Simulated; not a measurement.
# Y3Al2: a trial structure relaxed, part 2 of 2

Where does Y3Al2 go from the start given, structure listed in a database for this formula (P4_2/mnm, No. 136)?

DFT PBE, scalar-relativistic, plane waves, PAW.

## (3) Relaxing cell and atoms

File input.yaml:

```yaml
crystal:
  lattice:
    - [8.23629282, 0.0, 0.0]
    - [0.0, 8.23629282, 0.0]
    - [0.0, 0.0, 7.67811717]
  atoms:
    - { symbol: "Y", position: [0.5, 0.0, 0.25] }
    - { symbol: "Y", position: [0.5, 0.0, 0.75] }
    - { symbol: "Y", position: [0.0, 0.5, 0.25] }
    - { symbol: "Y", position: [0.0, 0.5, 0.75] }
    - { symbol: "Y", position: [0.84690466, 0.84690466, 0.0] }
    - { symbol: "Y", position: [0.65309534, 0.34690465, 0.5] }
    - { symbol: "Y", position: [0.34690465, 0.65309534, 0.5] }
    - { symbol: "Y", position: [0.15309534, 0.15309534, 0.0] }
    - { symbol: "Y", position: [0.70056446, 0.29943554, 0.0] }
    - { symbol: "Y", position: [0.20056446, 0.20056446, 0.5] }
    - { symbol: "Y", position: [0.79943554, 0.79943554, 0.5] }
    - { symbol: "Y", position: [0.29943554, 0.70056446, 0.0] }
    - { symbol: Al, position: [0.61801186, 0.61801186, 0.19748128] }
    - { symbol: Al, position: [0.88198814, 0.11801186, 0.69748128] }
    - { symbol: Al, position: [0.11801186, 0.88198814, 0.69748128] }
    - { symbol: Al, position: [0.38198814, 0.38198814, 0.19748128] }
    - { symbol: Al, position: [0.11801186, 0.88198814, 0.30251872] }
    - { symbol: Al, position: [0.88198814, 0.11801186, 0.30251872] }
    - { symbol: Al, position: [0.61801186, 0.61801186, 0.80251872] }
    - { symbol: Al, position: [0.38198814, 0.38198814, 0.80251872] }
basis:
  ecutwfc: 420
kpoints:
  mp_grid: { grid: [6, 6, 6] }
hamiltonian:
  xc: pbe
scf:
  occupations: { method: gaussian, width: 0.1 }
output:
  forces: true
  stress: true
  eigenvalues: true
relax:
  adjacent_minimum: "off"
  f_tol: 0.01
  max_steps: 80
  cell: { stress_tol: 0.05 }
```

Run with:

```bash
dft run input.yaml --threads 1 --pin off --max-ram 2560MiB --backend cpu --events-out ev --progress --plain --runs-dir out
```

What it wrote:

```text
Warning: RAYON_NUM_THREADS=1 ignored (pool sized by the plan → 1); use --threads N
Engine: dft, aarch64-unknown-linux-gnu
Pseudopotentials: kind: paw
Pseudopotential: Y, paw, valence charge 11, recommended cutoff 420 eV (normal), Y.paw
Pseudopotential: Al, paw, valence charge 3, recommended cutoff 420 eV (normal), Al.paw
Functional definition: PBE
  parameter kappa = 0.804
  parameter beta = 0.06672455060314922
  exchange = pbe_x(kappa = kappa, mu = beta*pi^2/3)
  correlation = pbe_c(beta = beta)
Crystal: 20 atoms, lattice volume = 520.857 Å³
Basis set: ecut = 420 eV, 10169 PW (Γ), exchange–correlation on 120×120×108 points (8 copies of the dense FFT grid, shifted against one another)
Bands: 98, of which v1, the nominal top of the filled ones, is band 78 counted from 1 (77 counted from 0)
Symmetry: 16 space group operations
Space group: P42/mnm (ITA 136), of the structure as read, at distance tolerance 8.0e-5 Å
k-points: 40 of 216
Non-local potential: Y, projectors of the file, l = 0: 3, l = 1: 2, l = 2: 2, l = 3: 1
Non-local potential: Al, projectors of the file, l = 0: 2, l = 1: 2, l = 2: 1
PAW form: soft (Blöchl's): semilocal exchange-correlation on the pseudo side does not see the compensation charge
PAW one-centre angular grid: Y, 590 points (default); XC on 64 Gauss nodes
PAW one-centre angular grid: Al, 110 points (default); XC on 64 Gauss nodes
Initial density: superposition of atomic densities (neutral atoms: chi_scale 0, normalization atom), corrected by the library's trained network
Initial wavefunctions: pseudopotential atomic-orbital guess
Functional: x = pbe(κ = 0.804, μ = 0.2195149727645171), c = pbe(β = 0.06672455060314922)
SCF iter   1: F=—  HF=-50491.293791 eV  |F-HF|=—  |Δ(HF+E_count)|=         —  Δρ=3.11e-3  dr2=8.38e-2  ethr=1.77e-3  ⟨swp⟩=6.0  Hψ=16865  notcnv=0
preconditioner: auto → Kerker (q_TF=auto, 2.232 Å⁻¹)  [metal: Δε(μ)=0.012 eV  Ē_g=3.341 eV  σ=0.100 eV  W_gap=0.07  n_scr=84 (ndim 8)  ℏωp=12.6 eV  f_vac=0.000  D(μ)=21.42/eV (n_scr^D=178)]
SCF iter   2: F=—  HF=-50491.290157 eV  |F-HF|=—  |Δ(HF+E_count)|=   3.63e-3  Δρ=1.85e-3  dr2=2.64e-2  ethr=5.37e-5  ⟨swp⟩=1.3  Hψ=4561  notcnv=0
SCF iter   3: F=—  HF=-50491.287759 eV  |F-HF|=—  |Δ(HF+E_count)|=   2.40e-3  Δρ=3.59e-4  dr2=9.22e-4  ethr=1.69e-5  ⟨swp⟩=2.0  Hψ=4544  notcnv=0
SCF iter   4: F=—  HF=-50491.287743 eV  |F-HF|=—  |Δ(HF+E_count)|=   1.64e-5  Δρ=8.06e-5  dr2=3.66e-5  ethr=5.91e-7  ⟨swp⟩=2.2  Hψ=4725  notcnv=0
SCF iter   5: F=—  HF=-50491.287906 eV  |F-HF|=—  |Δ(HF+E_count)|=   1.64e-4  Δρ=1.27e-5  dr2=1.13e-6  ethr=2.34e-8  ⟨swp⟩=2.0  Hψ=4833  notcnv=0
SCF iter   6: F=-50491.287907 eV  HF=-50491.287907 eV  |F-HF|=3.71e-8  |Δ(HF+E_count)|=   1.23e-7  Δρ=3.02e-6  dr2=8.12e-8  ethr=6.41e-11  ⟨swp⟩=10.2  Hψ=15454  notcnv=0
SCF 1 converged in 6 iterations: F = -50491.287907 eV  dr2 = 8.12e-8
relax step   1: F+E_penalty+E_count = -50491.28790651 eV  Δ(F+E_penalty+E_count) = +0.000e0 eV  max|allowed force component| = 3.652e-2 eV/Å  Δτ_max = 0.0000 Å  P = -0.111 GPa  Ω = 520.857 Å³  (6 SCF iters, dr2 threshold 1.00e-7 eV, accepted)
Crystal: 20 atoms, lattice volume = 518.585 Å³
Basis set: ecut = 420 eV, 10137 PW (Γ), exchange–correlation on 120×120×108 points (8 copies of the dense FFT grid, shifted against one another)
Initial density: handed on by an earlier stage of this run
Initial wavefunctions: those handed on with the density
iter 1 solved again at ethr=8.66e-6 eV; its pass at ethr=3.10e-3 eV (dr2=1.35e-2 eV) is discarded
SCF iter   1: F=—  HF=-50491.297838 eV  |F-HF|=—  |Δ(HF+E_count)|=         —  Δρ=7.68e-4  dr2=1.35e-2  ethr=8.66e-6  ⟨swp⟩=1.6  Hψ=18225  notcnv=0
preconditioner: auto → Kerker (q_TF=auto, 2.233 Å⁻¹)  [metal: Δε(μ)=0.017 eV  Ē_g=3.326 eV  σ=0.100 eV  W_gap=0.09  n_scr=84 (ndim 8)  ℏωp=12.6 eV  f_vac=0.000  D(μ)=21.37/eV (n_scr^D=178)]
SCF iter   2: F=—  HF=-50491.295980 eV  |F-HF|=—  |Δ(HF+E_count)|=   1.86e-3  Δρ=4.24e-4  dr2=3.85e-3  ethr=8.64e-6  ⟨swp⟩=1.0  Hψ=3920  notcnv=0
SCF iter   3: F=—  HF=-50491.295119 eV  |F-HF|=—  |Δ(HF+E_count)|=   8.61e-4  Δρ=8.67e-5  dr2=1.43e-4  ethr=2.47e-6  ⟨swp⟩=2.0  Hψ=5003  notcnv=0
SCF iter   4: F=—  HF=-50491.295283 eV  |F-HF|=—  |Δ(HF+E_count)|=   1.64e-4  Δρ=2.11e-5  dr2=2.97e-6  ethr=9.14e-8  ⟨swp⟩=2.0  Hψ=5073  notcnv=0
SCF iter   5: F=-50491.295283 eV  HF=-50491.295283 eV  |F-HF|=2.22e-8  |Δ(HF+E_count)|=   8.03e-8  Δρ=4.06e-6  dr2=1.16e-7  ethr=2.98e-10  ⟨swp⟩=6.8  Hψ=15350  notcnv=0
SCF 2 converged in 5 iterations: F = -50491.295283 eV  dr2 = 1.16e-7
relax step   2: F+E_penalty+E_count = -50491.29528298 eV  Δ(F+E_penalty+E_count) = -7.376e-3 eV  max|allowed force component| = 2.544e-2 eV/Å  Δτ_max = 0.0101 Å  P = +0.115 GPa  Ω = 518.585 Å³  energy of the carried Pulay correction = +2.717e-4 eV  (5 SCF iters, dr2 threshold 4.65e-7 eV, accepted)
Crystal: 20 atoms, lattice volume = 519.747 Å³
iter 1 solved again at ethr=9.01e-7 eV; its pass at ethr=3.10e-3 eV (dr2=1.41e-3 eV) is discarded
SCF iter   1: F=—  HF=-50491.296356 eV  |F-HF|=—  |Δ(HF+E_count)|=         —  Δρ=2.50e-4  dr2=1.47e-3  ethr=9.01e-7  ⟨swp⟩=2.0  Hψ=14718  notcnv=0
preconditioner: auto → Kerker (q_TF=auto, 2.232 Å⁻¹)  [metal: Δε(μ)=0.008 eV  Ē_g=3.326 eV  σ=0.100 eV  W_gap=0.05  n_scr=84 (ndim 8)  ℏωp=12.6 eV  f_vac=0.000  D(μ)=21.32/eV (n_scr^D=178)]
SCF iter   2: F=—  HF=-50491.296179 eV  |F-HF|=—  |Δ(HF+E_count)|=   1.77e-4  Δρ=1.42e-4  dr2=4.35e-4  ethr=9.01e-7  ⟨swp⟩=1.0  Hψ=3920  notcnv=0
SCF iter   3: F=—  HF=-50491.296100 eV  |F-HF|=—  |Δ(HF+E_count)|=   7.88e-5  Δρ=2.70e-5  dr2=9.96e-6  ethr=2.79e-7  ⟨swp⟩=2.0  Hψ=5004  notcnv=0
SCF iter   4: F=—  HF=-50491.296240 eV  |F-HF|=—  |Δ(HF+E_count)|=   1.40e-4  Δρ=6.40e-6  dr2=2.41e-7  ethr=6.38e-9  ⟨swp⟩=2.0  Hψ=5514  notcnv=0
SCF iter   5: F=-50491.296240 eV  HF=-50491.296240 eV  |F-HF|=4.87e-9  |Δ(HF+E_count)|=   2.06e-8  Δρ=1.30e-6  dr2=1.34e-8  ethr=2.59e-11  ⟨swp⟩=5.7  Hψ=14369  notcnv=0
SCF 3 converged in 5 iterations: F = -50491.296240 eV  dr2 = 1.34e-8
relax step   3: F+E_penalty+E_count = -50491.29623989 eV  Δ(F+E_penalty+E_count) = -9.569e-4 eV  max|allowed force component| = 5.103e-3 eV/Å  Δτ_max = 0.0056 Å  P = -0.029 GPa  Ω = 519.747 Å³  energy of the carried Pulay correction = +1.326e-4 eV  (5 SCF iters, dr2 threshold 4.05e-8 eV, accepted)
Initial wavefunctions: pseudopotential atomic-orbital guess (no wavefunctions were taken with the density)
iter 1 solved again at ethr=2.35e-7 eV; its pass at ethr=3.10e-3 eV (dr2=3.67e-4 eV) is discarded
SCF iter   1: F=—  HF=-50491.295997 eV  |F-HF|=—  |Δ(HF+E_count)|=         —  Δρ=5.35e-6  dr2=5.85e-8  ethr=2.35e-7  ⟨swp⟩=3.2  Hψ=25530  notcnv=0
eigensolver tolerance schedule: the retry pair's looser diagonalisation over-reported the residual by 6266.07 of it (diagonalisation noise at 0.91 of the residual, at the tolerance the schedule requests for it); recorded, not acted on — ethr = c·dr2/N_el stays at c = 1.0e-1
preconditioner: auto → Kerker (q_TF=auto, 2.232 Å⁻¹)  [metal: Δε(μ)=0.011 eV  Ē_g=3.325 eV  σ=0.100 eV  W_gap=0.06  n_scr=84 (ndim 8)  ℏωp=12.6 eV  f_vac=0.000  D(μ)=21.31/eV (n_scr^D=178)]
SCF iter   2: F=—  HF=-50491.296148 eV  |F-HF|=—  |Δ(HF+E_count)|=   1.51e-4  Δρ=2.60e-6  dr2=6.78e-9  ethr=3.75e-11  ⟨swp⟩=3.0  Hψ=8308  notcnv=0
SCF iter   3: F=—  HF=-50491.296148 eV  |F-HF|=—  |Δ(HF+E_count)|=   6.29e-8  Δρ=1.27e-6  dr2=1.98e-9  ethr=4.35e-12  ⟨swp⟩=1.0  Hψ=3922  notcnv=0
SCF iter   4: F=-50491.296148 eV  HF=-50491.296148 eV  |F-HF|=2.91e-11  |Δ(HF+E_count)|=   1.78e-8  Δρ=1.18e-7  dr2=7.57e-11  ethr=1.00e-12  ⟨swp⟩=5.0  Hψ=14043  notcnv=0
SCF 4 converged in 4 iterations: F = -50491.296148 eV  dr2 = 7.57e-11
relax step   4: F+E_penalty+E_count = -50491.29614778 eV  Δ(F+E_penalty+E_count) = +9.211e-5 eV  max|allowed force component| = 5.073e-3 eV/Å  Δτ_max = 0.0000 Å  P = -0.030 GPa  Ω = 519.747 Å³  stress off target by 3.06e-2 GPa  SCF on the basis re-selected at this cell (its energy is not comparable with the rows above)  (4 SCF iters)
basis re-selected at this cell: Δ(F+E_penalty+E_count) = +9.211e-5 eV, ΔP = -0.000 GPa vs the last step (what re-selecting the basis moved, of the pressure what is left beyond the Pulay correction that the steps carried, after the strain that the cell walked since its last selection, with what the two solves' SCF thresholds leave and, on support functions, any second-order correction that the steps lacked; it is no measure of the basis error at this ecutwfc). This SCF's stress stands 3.06e-2 GPa from its target on what of the cell is left free (relax.cell.stress_tol is 5.00e-2 GPa) and its largest allowed force component is 5.07e-3 eV/Å (relax.f_tol is 1.00e-2 eV/Å): within both
SCF converged after 4 iterations
Free energy (F): -50491.296148 eV
Harris-Foulkes:  -50491.296148 eV  (|F-HF|=2.91e-11)
Internal energy: -50491.189622 eV  (E = F + TS)
E sigma→0 (E₀):  -50491.242885 eV
Entropy (-TS):   -0.106526 eV (-5.326 meV/atom)
Fermi energy:    8.847802 eV
--- Per-component energies (eV) ---
  E_band       = -1393.379739
  E_kinetic    = 3831.798375
  E_local      = -7775.623847  (includes V_loc(G=0)·N_el)
  E_nonlocal   = 682.376209
  E_hartree    = 2575.173097
  E_xc         = -2392.768275
  E_vxc        = -2613.562746  (∫ρ·V_xc dr)
  E_paw        = -37643.786854  (= ΣΔE_a)
  E_vpaw       = -668.714001  (= ΣTr[D̂ρ^β])
  E_aug_tail   = 0.000021  (compensation charges beyond the density's cutoff)
  E_ewald      = -9768.358349
  E_smearing   = -0.106526  (= −TS)
  E_closure    = 0.000000  (closes the sum)
  Σ components = -50491.296148   (vs F -50491.296148, Δ=0.00e0)
--- Forces (eV/Å), atoms counted from 1 ---
  atom   1  Y      0.00000000     0.00000000    -0.00000000
  atom   2  Y      0.00000000     0.00000000     0.00000000
  atom   3  Y      0.00000000     0.00000000     0.00000000
  atom   4  Y      0.00000000     0.00000000     0.00000000
  atom   5  Y     -0.00241196    -0.00241196     0.00000000
  atom   6  Y      0.00241196    -0.00241196     0.00000000
  atom   7  Y     -0.00241196     0.00241196     0.00000000
  atom   8  Y      0.00241196     0.00241196     0.00000000
  atom   9  Y      0.00507254    -0.00507254     0.00000000
  atom  10  Y      0.00507254     0.00507254     0.00000000
  atom  11  Y     -0.00507254    -0.00507254     0.00000000
  atom  12  Y     -0.00507254     0.00507254     0.00000000
  atom  13  Al     0.00048763     0.00048763    -0.00192090
  atom  14  Al    -0.00048763     0.00048763    -0.00192090
  atom  15  Al     0.00048763    -0.00048763    -0.00192090
  atom  16  Al    -0.00048763    -0.00048763    -0.00192090
  atom  17  Al     0.00048763    -0.00048763     0.00192090
  atom  18  Al    -0.00048763     0.00048763     0.00192090
  atom  19  Al     0.00048763     0.00048763     0.00192090
  atom  20  Al    -0.00048763    -0.00048763     0.00192090
  max |Σ_I F_I| component: 6.94e-18 eV/Å
--- Stress (GPa, compression-positive) ---
       -0.030638       0.000000       0.000000
        0.000000      -0.030638       0.000000
        0.000000       0.000000      -0.027489
  P = ⅓ Tr σ = -0.0296 GPa (-0.296 kbar)
--- Band table (eV; the first three rows and the last of 40) ---
  k-point 0: bands = ["-33.8674", "-33.8648", "-33.8551", "-33.8551", "-33.6265", "-33.6256", "-33.6140", "-33.6140", "-33.4324", "-33.4321", "-33.4321", "-33.4307", "-14.0336", "-13.9617", "-13.9613", "-13.9613", "-13.9057", "-13.9057", "-13.8713", "-13.8713", "-13.8429", "-13.8429", "-13.8047", "-13.7916", "-13.7900", "-13.7865", "-13.6344", "-13.6308", "-13.6258", "-13.6258", "-13.6133", "-13.6036", "-13.6036", "-13.5880", "-13.5514", "-13.5514", "-13.5151", "-13.4698", "-13.4610", "-13.4580", "-13.4577", "-13.4577", "-13.4336", "-13.4336", "-13.3917", "-13.3827", "-13.3759", "-13.3759", "1.7161", "2.7909", "3.7982", "3.9739", "4.0820", "4.0820", "5.4910", "5.7569", "5.7569", "6.1086", "6.2423", "6.2883", "6.5152", "6.5152", "6.7632", "7.0672", "7.2454", "7.3751", "7.3751", "7.5855", "8.0414", "8.3071", "8.3359", "8.3359", "8.3719", "8.3719", "8.5351", "8.5538", "8.9632", "9.0093", "9.1266", "9.1266", "9.1342", "9.4212", "9.4971", "9.6192", "9.6192", "9.7037", "9.8523", "9.8523", "9.9224", "9.9224", "10.0988", "10.1696", "10.2566", "10.2829", "10.9378", "11.0751", "11.0751", "11.3274"]
  k-point 1: bands = ["-33.8666", "-33.8642", "-33.8560", "-33.8557", "-33.6264", "-33.6257", "-33.6140", "-33.6140", "-33.4323", "-33.4321", "-33.4321", "-33.4308", "-14.0202", "-13.9551", "-13.9551", "-13.9519", "-13.9028", "-13.9028", "-13.8724", "-13.8724", "-13.8528", "-13.8528", "-13.8181", "-13.8106", "-13.7899", "-13.7890", "-13.6234", "-13.6221", "-13.6213", "-13.6213", "-13.6070", "-13.6027", "-13.6027", "-13.5882", "-13.5502", "-13.5502", "-13.5125", "-13.4727", "-13.4605", "-13.4592", "-13.4592", "-13.4584", "-13.4332", "-13.4332", "-13.3985", "-13.3913", "-13.3798", "-13.3798", "1.7907", "2.7668", "3.7424", "3.7679", "4.1226", "4.1226", "5.5846", "5.5846", "5.7962", "6.2044", "6.2933", "6.3768", "6.7161", "6.7161", "6.7402", "7.1356", "7.1915", "7.3705", "7.3705", "7.6624", "7.8117", "8.2150", "8.2150", "8.2971", "8.5197", "8.5589", "8.5589", "8.6326", "8.9219", "8.9531", "9.0757", "9.0757", "9.0835", "9.2858", "9.3447", "9.5322", "9.6004", "9.6004", "9.7914", "9.7914", "9.9506", "9.9506", "10.0422", "10.0722", "10.3834", "10.4578", "10.9171", "10.9171", "11.1459", "11.2982"]
  k-point 2: bands = ["-33.8644", "-33.8624", "-33.8582", "-33.8575", "-33.6262", "-33.6258", "-33.6140", "-33.6140", "-33.4321", "-33.4321", "-33.4321", "-33.4312", "-13.9823", "-13.9377", "-13.9377", "-13.9247", "-13.8965", "-13.8965", "-13.8810", "-13.8810", "-13.8711", "-13.8711", "-13.8650", "-13.8484", "-13.7894", "-13.7879", "-13.6145", "-13.6145", "-13.6057", "-13.6020", "-13.5993", "-13.5993", "-13.5933", "-13.5896", "-13.5475", "-13.5475", "-13.5046", "-13.4811", "-13.4624", "-13.4624", "-13.4593", "-13.4592", "-13.4320", "-13.4320", "-13.4139", "-13.4108", "-13.3881", "-13.3881", "2.0040", "2.6221", "3.5194", "3.6155", "4.2182", "4.2182", "5.3245", "5.3245", "6.3422", "6.4216", "6.4378", "6.6507", "6.6754", "7.0403", "7.0403", "7.0788", "7.2246", "7.3490", "7.3490", "7.4053", "7.8639", "8.1958", "8.1958", "8.2560", "8.3708", "8.5585", "8.7455", "8.7455", "8.8266", "8.9447", "8.9447", "8.9509", "9.0056", "9.0667", "9.1818", "9.3623", "9.4438", "9.4438", "9.7088", "9.7195", "9.7195", "9.7577", "10.1304", "10.1304", "10.6667", "10.6667", "10.8932", "10.9097", "11.0790", "11.0790"]
  k-point 39: bands = ["-33.8607", "-33.8607", "-33.8605", "-33.8605", "-33.6265", "-33.6265", "-33.6134", "-33.6134", "-33.4325", "-33.4325", "-33.4313", "-33.4313", "-13.9209", "-13.9209", "-13.9129", "-13.9129", "-13.9070", "-13.9070", "-13.8975", "-13.8975", "-13.8883", "-13.8883", "-13.8773", "-13.8773", "-13.7738", "-13.7738", "-13.6228", "-13.6228", "-13.6204", "-13.6204", "-13.5721", "-13.5721", "-13.5681", "-13.5681", "-13.5652", "-13.5652", "-13.4986", "-13.4986", "-13.4622", "-13.4622", "-13.4559", "-13.4559", "-13.4363", "-13.4363", "-13.4176", "-13.4176", "-13.3935", "-13.3935", "2.5787", "2.5787", "3.4999", "3.4999", "3.9714", "3.9714", "4.6450", "4.6450", "6.6007", "6.6007", "6.6671", "6.6671", "6.9354", "6.9354", "7.2017", "7.2017", "7.7234", "7.7234", "7.9208", "7.9208", "8.1459", "8.1459", "8.3638", "8.3638", "8.3867", "8.3867", "8.5056", "8.5056", "8.7132", "8.7132", "8.8708", "8.8708", "9.1185", "9.1185", "9.2422", "9.2422", "9.2723", "9.2723", "9.3784", "9.3784", "9.6189", "9.6189", "9.7558", "9.7558", "11.1650", "11.1650", "11.1709", "11.1709", "11.4331", "11.4331"]
--- Relaxed structure (3 steps of the walk, 3 accepted, 1 SCFs on fresh bases) ---
  F+E_penalty+E_count = -50491.29614778 eV   max|allowed force component| = 5.073e-3 eV/Å   (the final SCF, on the basis selected at the relaxed cell)
  cell:  # Å, volume = 519.7466 Å³
    - [8.253235863240214, 0.0, 0.0]
    - [1.971512341298788e-34, 8.253235863240214, 0.0]
    - [0.0, 0.0, 7.630326691339945]
  atoms:
    - { symbol: Y, position: [0.49999999999999994, 2.430192512253629e-17, 0.24999999999999994] }
    - { symbol: Y, position: [0.49999999999999994, 2.430192512253629e-17, 0.7499999999999999] }
    - { symbol: Y, position: [2.42492702596663e-17, 0.49999999999999994, 0.24999999999999994] }
    - { symbol: Y, position: [2.42492702596663e-17, 0.49999999999999994, 0.7499999999999999] }
    - { symbol: Y, position: [0.8479534674723529, 0.8479534674723529, -1.4120677615102144e-20] }
    - { symbol: Y, position: [0.6520465325276469, 0.34795346747235284, 0.4999999999999999] }
    - { symbol: Y, position: [0.34795346747235284, 0.6520465325276469, 0.4999999999999999] }
    - { symbol: Y, position: [0.15204653252764722, 0.15204653252764722, -1.4120677615102144e-20] }
    - { symbol: Y, position: [0.7002421207040201, 0.29975787929597975, -1.4120677615102144e-20] }
    - { symbol: Y, position: [0.20024212070402023, 0.20024212070402023, 0.4999999999999999] }
    - { symbol: Y, position: [0.7997578792959797, 0.7997578792959797, 0.4999999999999999] }
    - { symbol: Y, position: [0.29975787929597975, 0.7002421207040201, -1.4120677615102144e-20] }
    - { symbol: Al, position: [0.6190126619901835, 0.6190126619901835, 0.19785832332839254] }
    - { symbol: Al, position: [0.8809873380098164, 0.11901266199018348, 0.6978583233283925] }
    - { symbol: Al, position: [0.11901266199018348, 0.8809873380098164, 0.6978583233283925] }
    - { symbol: Al, position: [0.3809873380098165, 0.3809873380098165, 0.19785832332839254] }
    - { symbol: Al, position: [0.11901266199018348, 0.8809873380098164, 0.3021416766716074] }
    - { symbol: Al, position: [0.8809873380098164, 0.11901266199018348, 0.3021416766716074] }
    - { symbol: Al, position: [0.6190126619901835, 0.6190126619901835, 0.8021416766716073] }
    - { symbol: Al, position: [0.3809873380098165, 0.3809873380098165, 0.8021416766716073] }
```

Wall time 7.4 min (1 thread of Arm Neoverse V2, shared host); peak memory 1.6 GiB.

The steps of the relaxation:

```
step  energy from step 1 (eV/cell)  largest force component (eV/Å)  pressure (GPa)  volume (Å³)
   1                        0.0000                          0.0365           -0.11       520.86
   2                       -0.0074                          0.0254            0.11       518.59
   3                       -0.0083                          0.0051           -0.03       519.75
   4                       -0.0082                          0.0051           -0.03       519.75
```

Step 1 is the start. Step 4 repeats the geometry before it on a plane-wave basis chosen anew for that cell, so its energy need not be comparable with the rows above.

|  | before | after | change |
| --- | --- | --- | --- |
| a (Å) | 8.236 | 8.253 | +0.2 % |
| b (Å) | 8.236 | 8.253 | +0.2 % |
| c (Å) | 7.678 | 7.630 | -0.6 % |
| volume (Å³/atom) | 26.04 | 25.99 | -0.2 % |
| shortest distance (Å) | 2.749 | 2.778 | +1.1 % |
| space group (0.01 Å) | P4_2/mnm | P4_2/mnm | same |

The run keeps the 16 symmetry operations of the start, so it could not have lowered the symmetry.

## (4) Results

The summary covers parts 1 to 2. Changes of volume or cell count from the first structure of part 1.

Formation energies count from the elements, computed with the same settings in runs not shown here.

| quantity | value |
| --- | --- |
| cell | a = 8.253 Å, b = 8.253 Å, c = 7.630 Å, α = 90.00°, β = 90.00°, γ = 90.00° |
| space group | P4_2/mnm (No. 136) |
| volume | 25.99 Å³/atom |
| gap on the mesh | none (metal) |
| formation energy from the elements | -0.359 eV/atom |

What this shows: The space group stayed P4_2/mnm, and from the first guess the volume went from 26.04 to 25.99 Å³/atom. With -0.36 eV/atom it lies under the elements, which doesn't yet make it stable against other compounds of them.
